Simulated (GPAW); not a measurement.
The system is Sn3Te.

```xyz
4
Lattice="4.8656 0.0000 0.0000 0.0000 4.8656 0.0000 0.0000 0.0000 4.8656" Properties=species:S:1:pos:R:3 pbc="T T T"
Te    0.0000    0.0000    0.0000
Sn    0.0000    2.4328    2.4328
Sn    2.4328    0.0000    2.4328
Sn    2.4328    2.4328    0.0000
```

The cell comes from a database or a generator and needn't be the stable form of this composition.

```yaml
Program: GPAW 26.7.0
Task: relaxation of cell and atoms
Functional: PBEsol
Dispersion: D3(BJ)+ATM
Potentials_or_basis: PAW data sets generated in the run's folder for this functional
Cutoff: 600 eV
Basis: pw
k_mesh: 6 × 6 × 6
Occupations: fermi-dirac, width 0.05 eV
Spin: no spin polarisation
```

At the start: pressure -4.7 GPa; volume 28.80 Å³/atom.

Problem. How do energy, volume and symmetry change on relaxing?

Solution. Over 4 steps the energy falls by 44.6 meV/atom and the volume is 26.00 Å³/atom (-9.7 %); space group Pm-3m (No. 221, to 0.05 Å).

The path:
```csv
step,energy change (eV),largest force (eV/Å),pressure (GPa),volume (Å³)
1,0.0000,0.0000,-4.68,115.19
2,-0.0288,0.0000,-4.35,114.16
3,-0.1761,0.0000,0.66,102.70
4,-0.1784,0.0000,-0.08,104.01
```

Final structure:
```
CELL_PARAMETERS angstrom
4.70277 0.00000 0.00000
0.00000 4.70277 0.00000
0.00000 0.00000 4.70277
ATOMIC_POSITIONS crystal
Te 0.00000 0.00000 0.00000
Sn 0.00000 0.50000 0.50000
Sn 0.50000 0.00000 0.50000
Sn 0.50000 0.50000 0.00000
```

Caveat: the real-space grid changes only in steps as the cell moves; pairwise dispersion overbinds metals, which lowers pressure and volume.

The GPAW run behind this (4 atoms in its input) took 2.5 min of wall time on one thread of Arm Neoverse V2. The host was shared with other jobs, which can slow a run.
